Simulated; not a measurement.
**GeBrF3: a spread of methods and bases**

How do the results and run time of GeBrF3 respond when the settings are drawn wide?

Program: an electronic-structure code, Gaussian basis. Level of theory: the settings change from run to run. These are calculated values, not measurements.

### 1 The molecule

An earlier PBE0-D4 in a triple-zeta def2 set relaxation fixed the geometry.

SMILES `[F][Ge]([F])([F])[Br]`, 5 atoms, charge 0, spin multiplicity 1.

Atoms are counted from 1 here; the program's logs count them from 0.

Bond lengths: F1–Ge2 1.701 Å, Ge2–F3 1.701 Å, Ge2–F4 1.701 Å, Ge2–Br5 2.237 Å. Angles: F1–Ge2–F3 107.2°, F1–Ge2–F4 107.2°, F1–Ge2–Br5 111.7°, F3–Ge2–F4 107.2°, F3–Ge2–Br5 111.6°, F4–Ge2–Br5 111.6°.

### 2 HSE06/def2-mTZVP

Set apart from the defaults: atoms shaken by 0.03 Å, a grid of angular degree 11.

File in.yaml:

```yaml
crystal:
  periodic: [false, false, false]
  atoms:
    - {symbol: F, position_ang: [1.146254, -0.796935, 0.979477]}
    - {symbol: Ge, position_ang: [-0.056538, -0.023757, 0.049736]}
    - {symbol: F, position_ang: [-0.839886, -1.339991, -0.849631]}
    - {symbol: F, position_ang: [-1.190961, 0.617084, 1.078752]}
    - {symbol: Br, position_ang: [0.892533, 1.518437, -1.297416]}
basis:
  gaussian: {orbitals: def2-mTZVP, final_grid: {core_spheres: 5, valence_spheres: 4, degree: 11}}
hamiltonian: {xc: {name: HSE06}}
```

On the command line:

```sh
$ dft run in.yaml --threads 4 --pin off --events-out ev --progress --plain --max-ram 10444MiB
```

The log of the run:

```text
Functional definition: HSE06
  name "HSE06"
  cite "Heyd, Scuseria & Ernzerhof, J. Chem. Phys. 118, 8207 (2003) doi:10.1063/1.1564060"
  cite "Krukau, Vydrov, Izmaylov & Scuseria, J. Chem. Phys. 125, 224106 (2006) doi:10.1063/1.2404663"
  cite "Heyd & Scuseria, J. Chem. Phys. 120, 7274 (2004) doi:10.1063/1.1668634"
  cite "Ernzerhof & Perdew, J. Chem. Phys. 109, 3313 (1998) doi:10.1063/1.476928"
  cite "Perdew, Burke & Ernzerhof, Phys. Rev. Lett. 77, 3865 (1996) doi:10.1103/PhysRevLett.77.3865"
  parent pbe
  parameter a = 0.25
  parameter omega = 0.11/bohr
  # The whole range is PBE's own exchange, as in plane waves. The composition of these papers is wPBEh.
  exchange = pbe_x - a*pbe_x_sr(omega) + a*exact_x_sr(omega)
  correlation = pbe_c
1095 factors; integrals over basis functions are off by at most 9.1e-4 eV
69 factors; integrals over basis functions are off by at most 4.2e-7 eV
mean field evaluation 1: about -134694.6901 eV, gradient 5.9e1 eV
mean field evaluation 2: about -134683.3781 eV, gradient 1.1e2 eV
mean field evaluation 4: about -134699.4172 eV, gradient 4.4e0 eV
mean field evaluation 8: about -134699.4556 eV, gradient 3.1e-1 eV
mean field evaluation 16: about -134699.4557 eV, gradient 3.2e-5 eV
mean field -134699.45571040 eV, -4950.1136947870 hartree, gradient 3.8e-5 eV, S^2 0.000000; 0 other end points of the search recorded, 0 dependent functions left out
reference -134699.45575116 eV, -4950.1136962846 hartree; 47, 47 occupied and 82, 82 virtual orbitals, 1095 factors
Total energy: -134699.45575116 eV, -4950.1136962846 hartree
```

Run time: 1.3 s. Hardware: 4 threads of Arm Neoverse V1, shared host; peak memory 0.31 GiB.

### 3 r2SCAN0/aug-pcseg-2

This run has charge +1, multiplicity 2, atoms shaken by 0.08 Å, D4 dispersion.

File in.yaml:

```yaml
crystal:
  periodic: [false, false, false]
  atoms:
    - {symbol: F, position_ang: [1.267219, -0.763154, 1.034082]}
    - {symbol: Ge, position_ang: [-0.185340, -0.206158, 0.031600]}
    - {symbol: F, position_ang: [-0.940338, -1.386152, -0.848725]}
    - {symbol: F, position_ang: [-1.048127, 0.753228, 1.016724]}
    - {symbol: Br, position_ang: [0.776485, 1.607943, -1.394119]}
basis:
  gaussian: {orbitals: aug-pcseg-2}
total_charge: 1
magnetization: {spin_polarized: true, initial_magnetization: 1}
hamiltonian: {xc: {name: r2SCAN0}, dispersion: d4}
output: {forces: true}
```

Same command.

The log of the run (excerpt; [...] marks lines left out):

```text
Functional definition: r2SCAN0
  name "r2SCAN0"
  cite "Bursch, Neugebauer, Ehlert & Grimme, J. Chem. Phys. 156, 134105 (2022) doi:10.1063/5.0086040"
  cite "Furness, Kaplan, Ning, Perdew & Sun, J. Phys. Chem. Lett. 11, 8208 (2020) doi:10.1021/acs.jpclett.0c02405"
  cite "Furness, Kaplan, Ning, Perdew & Sun, J. Phys. Chem. Lett. 11, 9248 (2020) doi:10.1021/acs.jpclett.0c03077"
  parent r2scan
[...]
1536 factors; their error is unknown
[...]
mean field -134706.74381434 eV, -4950.3815276664 hartree, gradient 7.4e-8 eV, S^2 0.756168; 2 other end points of the search recorded, 0 dependent functions left out
[...]
reference -134706.74383495 eV, -4950.3815284240 hartree; 47, 46 occupied and 209, 210 virtual orbitals, 1536 factors
Total energy: -134706.77547442 eV, -4950.3826911529 hartree
Atom 0 at     1.267219    -0.763154     1.034082 Å, force    -3.331964     1.233862    -2.750047 eV/Å
Atom 1 at    -0.185340    -0.206158     0.031600 Å, force     4.523025    -2.069190     2.029075 eV/Å
Atom 2 at    -0.940338    -1.386152    -0.848725 Å, force     0.113379     0.234725    -0.126352 eV/Å
Atom 3 at    -1.048127     0.753228     1.016724 Å, force    -1.145820     1.018105     0.689703 eV/Å
Atom 4 at     0.776485     1.607943    -1.394119 Å, force    -0.158620    -0.417503     0.157621 eV/Å
Dipole moment:     0.089559     0.535387    -0.634351 e Å
```

Run time: 2.1 min. Hardware: 4 threads of Arm Neoverse V1, shared host; peak memory 2 GiB.

Largest force 5.372 eV/Å, ⟨S²⟩ 0.756.

### 4 PBE0/aug-pcseg-2

Set apart from the defaults: a grid of angular degree 23, D3(BJ) dispersion, high accuracy.

File in.yaml:

```yaml
crystal:
  periodic: [false, false, false]
  atoms:
    - {symbol: F, position_ang: [1.157451, -0.815639, 1.005995]}
    - {symbol: Ge, position_ang: [-0.018792, -0.062897, 0.035098]}
    - {symbol: F, position_ang: [-0.816710, -1.290060, -0.831040]}
    - {symbol: F, position_ang: [-1.161239, 0.638672, 1.081719]}
    - {symbol: Br, position_ang: [0.889190, 1.456323, -1.333272]}
basis:
  gaussian: {orbitals: aug-pcseg-2, final_grid: {core_spheres: 8, valence_spheres: 7, degree: 23}}
hamiltonian: {xc: {name: PBE0}, dispersion: d3bj}
accuracy: high
output: {forces: true}
```

Same command.

The log of the run (excerpt; [...] marks lines left out):

```text
Functional definition: PBE0
  name "PBE0"
  cite "Adamo & Barone, J. Chem. Phys. 110, 6158 (1999) doi:10.1063/1.478522"
  cite "Perdew, Burke & Ernzerhof, Phys. Rev. Lett. 77, 3865 (1996) doi:10.1103/PhysRevLett.77.3865"
  parent pbe
[...]
3832 factors; integrals over basis functions are off by at most 4.8e-9 eV
[...]
mean field -134702.37682458 eV, -4950.2210437530 hartree, gradient 1.4e-8 eV, S^2 0.000000; 0 other end points of the search recorded, 0 dependent functions left out
[...]
reference -134702.37682940 eV, -4950.2210439300 hartree; 47, 47 occupied and 209, 209 virtual orbitals, 3832 factors
Total energy: -134702.46603112 eV, -4950.2243220327 hartree
Atom 0 at     1.157451    -0.815639     1.005995 Å, force    -0.025041     0.011344    -0.015949 eV/Å
Atom 1 at    -0.018792    -0.062897     0.035098 Å, force    -0.025178    -0.047323     0.043183 eV/Å
Atom 2 at    -0.816710    -1.290060    -0.831040 Å, force     0.012549     0.020065     0.018934 eV/Å
Atom 3 at    -1.161239     0.638672     1.081719 Å, force     0.019037    -0.016256    -0.017085 eV/Å
Atom 4 at     0.889190     1.456323    -1.333272 Å, force     0.018634     0.032170    -0.029082 eV/Å
Dipole moment:     0.145385     0.243201    -0.219046 e Å
```

Wall time 23 s (4 threads of Arm Neoverse V1, shared host); peak memory 2 GiB.

Largest force 0.069 eV/Å, dipole 1.72 D.

### 5 r2SCAN50/cc-pVTZ-DK

Set apart from the defaults: multiplicity 3, a grid of angular degree 11.

Changes to in.yaml since step 4:

```diff
@@ -9,5 +9,5 @@
 basis:
-  gaussian: {orbitals: aug-pcseg-2, final_grid: {core_spheres: 8, valence_spheres: 7, degree: 23}}
-hamiltonian: {xc: {name: PBE0}, dispersion: d3bj}
-accuracy: high
+  gaussian: {orbitals: cc-pVTZ-DK, final_grid: {core_spheres: 5, valence_spheres: 4, degree: 11}}
+magnetization: {spin_polarized: true, initial_magnetization: 2}
+hamiltonian: {xc: {name: r2SCAN50}}
 output: {forces: true}
```

Launched as before.

The log of the run (excerpt; [...] marks lines left out):

```text
Functional definition: r2SCAN50
  name "r2SCAN50"
  cite "Bursch, Neugebauer, Ehlert & Grimme, J. Chem. Phys. 156, 134105 (2022) doi:10.1063/5.0086040"
  cite "Furness, Kaplan, Ning, Perdew & Sun, J. Phys. Chem. Lett. 11, 8208 (2020) doi:10.1021/acs.jpclett.0c02405"
  cite "Furness, Kaplan, Ning, Perdew & Sun, J. Phys. Chem. Lett. 11, 9248 (2020) doi:10.1021/acs.jpclett.0c03077"
  parent r2scan
[...]
1135 factors; integrals over basis functions are off by at most 8.8e-4 eV
[...]
mean field -136181.89378147 eV, -5004.5922890660 hartree, gradient 1.2e-6 eV, S^2 2.009170; 2 other end points of the search recorded, 0 dependent functions left out
[...]
reference -136181.89378968 eV, -5004.5922893680 hartree; 48, 46 occupied and 128, 130 virtual orbitals, 1135 factors
WARN: the results are in doubt because the forces break the atoms' symmetry
Total energy: -136181.89378968 eV, -5004.5922893680 hartree
Relativity: scalar
Atom 0 at     1.157451    -0.815639     1.005995 Å, force     0.469458    -0.623139     0.715039 eV/Å
Atom 1 at    -0.018792    -0.062897     0.035098 Å, force    -2.194066    -3.886961     3.527129 eV/Å
Atom 2 at    -0.816710    -1.290060    -0.831040 Å, force    -0.551094    -0.881324    -0.344293 eV/Å
Atom 3 at    -1.161239     0.638672     1.081719 Å, force    -0.749239     0.230567     0.764163 eV/Å
Atom 4 at     0.889190     1.456323    -1.333272 Å, force     3.024941     5.160857    -4.662037 eV/Å
Dipole moment:     0.420877     0.712324    -0.642719 e Å
In doubt: the forces break the atoms' symmetry
```

It took 45 s on 4 threads of Arm Neoverse V1, shared host; peak memory 0.84 GiB.

Largest force 7.584 eV/Å, dipole 5.03 D, ⟨S²⟩ 2.009. The log holds a warning on this run.

### 6 B97/aug-cc-pVDZ

Set apart from the defaults: charge +1, multiplicity 2.

Changes to in.yaml since step 5:

```diff
@@ -9,5 +9,6 @@
 basis:
-  gaussian: {orbitals: cc-pVTZ-DK, final_grid: {core_spheres: 5, valence_spheres: 4, degree: 11}}
-magnetization: {spin_polarized: true, initial_magnetization: 2}
-hamiltonian: {xc: {name: r2SCAN50}}
+  gaussian: {orbitals: aug-cc-pVDZ}
+total_charge: 1
+magnetization: {spin_polarized: true, initial_magnetization: 1}
+hamiltonian: {xc: {name: B97}}
 output: {forces: true}
```

Same command.

The log of the run (excerpt; [...] marks lines left out):

```text
Functional definition: B97
  name "B97"
  cite "Becke, J. Chem. Phys. 107, 8554 (1997) doi:10.1063/1.475007"
[...]
      + integral(e_c_pw_opposite_spin*poly(b97_u_opposite, cos0, cos1, cos2))
1430 factors; integrals over basis functions are off by at most 1.8e-4 eV
[...]
mean field -134697.41079017 eV, -4950.0385453545 hartree, gradient 1.7e-6 eV, S^2 0.752581; 10 other end points of the search recorded, 0 dependent functions left out
[...]
reference -134697.41082378 eV, -4950.0385465898 hartree; 47, 46 occupied and 94, 95 virtual orbitals, 1430 factors
WARN: the results are in doubt because the forces break the atoms' symmetry
Total energy: -134697.41082378 eV, -4950.0385465898 hartree
Atom 0 at     1.157451    -0.815639     1.005995 Å, force     0.582476     0.227348    -0.104116 eV/Å
Atom 1 at    -0.018792    -0.062897     0.035098 Å, force    -1.520266    -2.594011     2.645608 eV/Å
Atom 2 at    -0.816710    -1.290060    -0.831040 Å, force     0.000598     0.042718    -0.824676 eV/Å
Atom 3 at    -1.161239     0.638672     1.081719 Å, force    -0.058544     0.639353    -0.080217 eV/Å
Atom 4 at     0.889190     1.456323    -1.333272 Å, force     0.995735     1.684592    -1.636599 eV/Å
Dipole moment:     0.452674     0.761762    -0.714512 e Å
In doubt: the forces break the atoms' symmetry
```

Wall time 3.3 min (4 threads of Arm Neoverse V1, shared host); peak memory 1.1 GiB.

Largest force 4.005 eV/Å, ⟨S²⟩ 0.753. The log holds a warning on this run.

### 7 r2SCAN50/aug-pcseg-2

Options: coordinates scaled by 0.92, finite nuclei, relativity set to scalar.

File in.yaml:

```yaml
crystal:
  periodic: [false, false, false]
  atoms:
    - {symbol: F, position_ang: [1.064855, -0.750388, 0.925515]}
    - {symbol: Ge, position_ang: [-0.017289, -0.057865, 0.032291]}
    - {symbol: F, position_ang: [-0.751373, -1.186855, -0.764557]}
    - {symbol: F, position_ang: [-1.068340, 0.587578, 0.995182]}
    - {symbol: Br, position_ang: [0.818055, 1.339817, -1.226611]}
basis:
  gaussian: {orbitals: aug-pcseg-2, nuclear_model: gaussian}
hamiltonian: {xc: {name: r2SCAN50}, pseudopotentials: {relativity: scalar}}
output: {forces: true}
```

The command is unchanged.

The log of the run (excerpt; [...] marks lines left out):

```text
Functional definition: r2SCAN50
  name "r2SCAN50"
  cite "Bursch, Neugebauer, Ehlert & Grimme, J. Chem. Phys. 156, 134105 (2022) doi:10.1063/5.0086040"
  cite "Furness, Kaplan, Ning, Perdew & Sun, J. Phys. Chem. Lett. 11, 8208 (2020) doi:10.1021/acs.jpclett.0c02405"
  cite "Furness, Kaplan, Ning, Perdew & Sun, J. Phys. Chem. Lett. 11, 9248 (2020) doi:10.1021/acs.jpclett.0c03077"
  parent r2scan
[...]
1655 factors; their error is unknown
[...]
mean field -135867.59937275 eV, -4993.0421825820 hartree, gradient 1.2e-5 eV, S^2 0.000000; 0 other end points of the search recorded, 0 dependent functions left out
[...]
reference -135867.59938705 eV, -4993.0421831074 hartree; 47, 47 occupied and 209, 209 virtual orbitals, 1655 factors
Total energy: -135867.59938705 eV, -4993.0421831074 hartree
Relativity: scalar
Atom 0 at     1.064855    -0.750388     0.925515 Å, force     4.077198    -2.646155     3.402649 eV/Å
Atom 1 at    -0.017289    -0.057865     0.032291 Å, force     0.987621     1.652047    -1.487959 eV/Å
Atom 2 at    -0.751373    -1.186855    -0.764557 Å, force    -2.792757    -4.297430    -2.989934 eV/Å
Atom 3 at    -1.068340     0.587578     0.995182 Å, force    -3.991717     2.414586     3.666479 eV/Å
Atom 4 at     0.818055     1.339817    -1.226611 Å, force     1.719654     2.876952    -2.591236 eV/Å
Dipole moment:     0.117422     0.196406    -0.176894 e Å
```

Run time: 12 s. Hardware: 4 threads of Arm Neoverse V1, shared host; peak memory 1.1 GiB.

Largest force 5.934 eV/Å, dipole 1.39 D.

### 8 rPW86-PBE/def2-TZVPP

Set apart from the defaults: multiplicity 3, density fitting with def2-universal-jkfit.

File in.yaml:

```yaml
crystal:
  periodic: [false, false, false]
  atoms:
    - {symbol: F, position_ang: [1.157451, -0.815639, 1.005995]}
    - {symbol: Ge, position_ang: [-0.018792, -0.062897, 0.035098]}
    - {symbol: F, position_ang: [-0.816710, -1.290060, -0.831040]}
    - {symbol: F, position_ang: [-1.161239, 0.638672, 1.081719]}
    - {symbol: Br, position_ang: [0.889190, 1.456323, -1.333272]}
basis:
  gaussian: {orbitals: def2-TZVPP, fitting: {mean_field: def2-universal-jkfit}}
magnetization: {spin_polarized: true, initial_magnetization: 2}
hamiltonian: {xc: {name: rPW86-PBE}}
```

The command is unchanged.

The log of the run (excerpt; [...] marks lines left out):

```text
Functional definition: rPW86-PBE
  name "rPW86-PBE"
  cite "Murray, Lee & Langreth, J. Chem. Theory Comput. 5, 2754 (2009) doi:10.1021/ct900365q"
  cite "Perdew, Burke & Ernzerhof, Phys. Rev. Lett. 77, 3865 (1996) doi:10.1103/PhysRevLett.77.3865"
  parent pbe
[...]
763 factors; integrals over basis functions are off by at most 1.6e0 eV
[...]
mean field -134774.83130738 eV, -4952.8836968844 hartree, gradient 1.7e-6 eV, S^2 2.001819; 12 other end points of the search recorded, 0 dependent functions left out
reference -134774.83138795 eV, -4952.8836998454 hartree; 48, 46 occupied and 141, 143 virtual orbitals, 763 factors
Total energy: -134774.83138795 eV, -4952.8836998454 hartree
```

Wall time 61 s (4 threads of Arm Neoverse V1, shared host); peak memory 0.48 GiB.

⟨S²⟩ 2.002.

### 9 BHLYP/def2-mTZVPP

Options: multiplicity 3, D4 dispersion, relativity set to scalar.

Changes to in.yaml since step 8:

```diff
@@ -9,4 +9,5 @@
 basis:
-  gaussian: {orbitals: def2-TZVPP, fitting: {mean_field: def2-universal-jkfit}}
+  gaussian: {orbitals: def2-mTZVPP}
 magnetization: {spin_polarized: true, initial_magnetization: 2}
-hamiltonian: {xc: {name: rPW86-PBE}}
+hamiltonian: {xc: {name: BHLYP}, dispersion: d4, pseudopotentials: {relativity: scalar}}
+output: {forces: true}
```

Launched as before.

The log of the run (excerpt; [...] marks lines left out):

```text
Functional definition: BHLYP
  name "BHLYP"
  cite "Becke, J. Chem. Phys. 98, 1372 (1993) doi:10.1063/1.464304"
  cite "Becke, Phys. Rev. A 38, 3098 (1988) doi:10.1103/PhysRevA.38.3098"
  cite "Lee, Yang & Parr, Phys. Rev. B 37, 785 (1988) doi:10.1103/PhysRevB.37.785"
[...]
1282 factors; integrals over basis functions are off by at most 4.9e-4 eV
[...]
mean field -135860.06135042 eV, -4992.7651653709 hartree, gradient 4.3e-10 eV, S^2 2.005838; 2 other end points of the search recorded, 0 dependent functions left out
[...]
reference -135860.06148386 eV, -4992.7651702745 hartree; 48, 46 occupied and 96, 98 virtual orbitals, 1282 factors
Total energy: -135860.24481590 eV, -4992.7719076030 hartree
Relativity: scalar
Atom 0 at     1.157451    -0.815639     1.005995 Å, force     0.960132    -0.934941     1.115692 eV/Å
Atom 1 at    -0.018792    -0.062897     0.035098 Å, force    -2.023354    -3.535466     3.200553 eV/Å
Atom 2 at    -0.816710    -1.290060    -0.831040 Å, force    -0.844028    -1.373768    -0.718531 eV/Å
Atom 3 at    -1.161239     0.638672     1.081719 Å, force    -1.187135     0.547014     1.186337 eV/Å
Atom 4 at     0.889190     1.456323    -1.333272 Å, force     3.094385     5.297161    -4.784051 eV/Å
Dipole moment:     0.419395     0.713915    -0.644338 e Å
```

Wall time 49 s (4 threads of Arm Neoverse V1, shared host); peak memory 0.91 GiB.

Largest force 7.780 eV/Å, dipole 5.04 D, ⟨S²⟩ 2.006.

### 10 revPBE/pcseg-2

This run has multiplicity 3, D4 dispersion, the search for lower states set to off.

Changes to in.yaml since step 9:

```diff
@@ -9,5 +9,6 @@
 basis:
-  gaussian: {orbitals: def2-mTZVPP}
+  gaussian: {orbitals: pcseg-2}
 magnetization: {spin_polarized: true, initial_magnetization: 2}
-hamiltonian: {xc: {name: BHLYP}, dispersion: d4, pseudopotentials: {relativity: scalar}}
+hamiltonian: {xc: {name: revPBE}, dispersion: d4}
+scf: {lower_state_search: off}
 output: {forces: true}
```

Launched as before.

The log of the run (excerpt; [...] marks lines left out):

```text
Functional definition: revPBE
  name "revPBE"
  cite "Zhang & Yang, Phys. Rev. Lett. 80, 890 (1998) doi:10.1103/PhysRevLett.80.890"
  cite "Perdew, Burke & Ernzerhof, Phys. Rev. Lett. 77, 3865 (1996) doi:10.1103/PhysRevLett.77.3865"
[...]
1206 factors; their error is unknown
[...]
mean field -134706.56989535 eV, -4950.3751362615 hartree, gradient 2.1e-6 eV, S^2 2.002455; 0 other end points of the search recorded, 0 dependent functions left out
[...]
reference -134706.56994006 eV, -4950.3751379046 hartree; 48, 46 occupied and 128, 130 virtual orbitals, 1206 factors
Total energy: -134706.90666405 eV, -4950.3875122831 hartree
Atom 0 at     1.157451    -0.815639     1.005995 Å, force     2.257420    -1.559499     1.979136 eV/Å
Atom 1 at    -0.018792    -0.062897     0.035098 Å, force    -1.370952    -1.860103     1.628706 eV/Å
Atom 2 at    -0.816710    -1.290060    -0.831040 Å, force    -1.560594    -2.374384    -1.436751 eV/Å
Atom 3 at    -1.161239     0.638672     1.081719 Å, force    -2.184643     1.119168     2.027857 eV/Å
Atom 4 at     0.889190     1.456323    -1.333272 Å, force     2.858769     4.674818    -4.198948 eV/Å
Dipole moment:     0.341503     0.519239    -0.462065 e Å
Checks for a lower state left out: stability, starts, cluster_reference, orbital_swaps, neighbouring_geometries, increment
```

Wall time 2.5 s (4 threads of Arm Neoverse V1, shared host); peak memory 0.26 GiB.

Largest force 6.903 eV/Å, dipole 3.72 D, ⟨S²⟩ 2.002.

### 11 All runs side by side

```csv
level,charge,multiplicity,geometry,functions,energy (eV),time
HSE06/def2-mTZVP,0,1,shaken,129,-134699.456,1.3 s
r2SCAN0/aug-pcseg-2,1,2,shaken,256,-134706.775,2.1 min
PBE0/aug-pcseg-2,0,1,relaxed,256,-134702.466,23 s
r2SCAN50/cc-pVTZ-DK,0,3,relaxed,176,-136181.894,45 s
B97/aug-cc-pVDZ,1,2,relaxed,141,-134697.411,3.3 min
r2SCAN50/aug-pcseg-2,0,1,scaled,256,-135867.599,12 s
rPW86-PBE/def2-TZVPP,0,3,relaxed,189,-134774.831,61 s
BHLYP/def2-mTZVPP,0,3,relaxed,144,-135860.245,49 s
revPBE/pcseg-2,0,3,relaxed,176,-134706.907,2.5 s
```

### 12 What came out

| quantity | value |
| --- | --- |
| runs | 9 |
| quickest | HSE06/def2-mTZVP, 1.3 s |
| slowest | B97/aug-cc-pVDZ, 3.3 min |

The runs differ in state or geometry as well as level, so their energies can't be set against each other. Run time spans a factor of 153, from HSE06/def2-mTZVP to B97/aug-cc-pVDZ. The jobs differ in tasks and options as well as level. At the PBE0-D4/def2-TZVP geometry and in the same state, runs without warnings or point charges leave forces up to 0.07 eV/Å (PBE0/aug-pcseg-2), against 5.9 eV/Å where the atoms were moved.
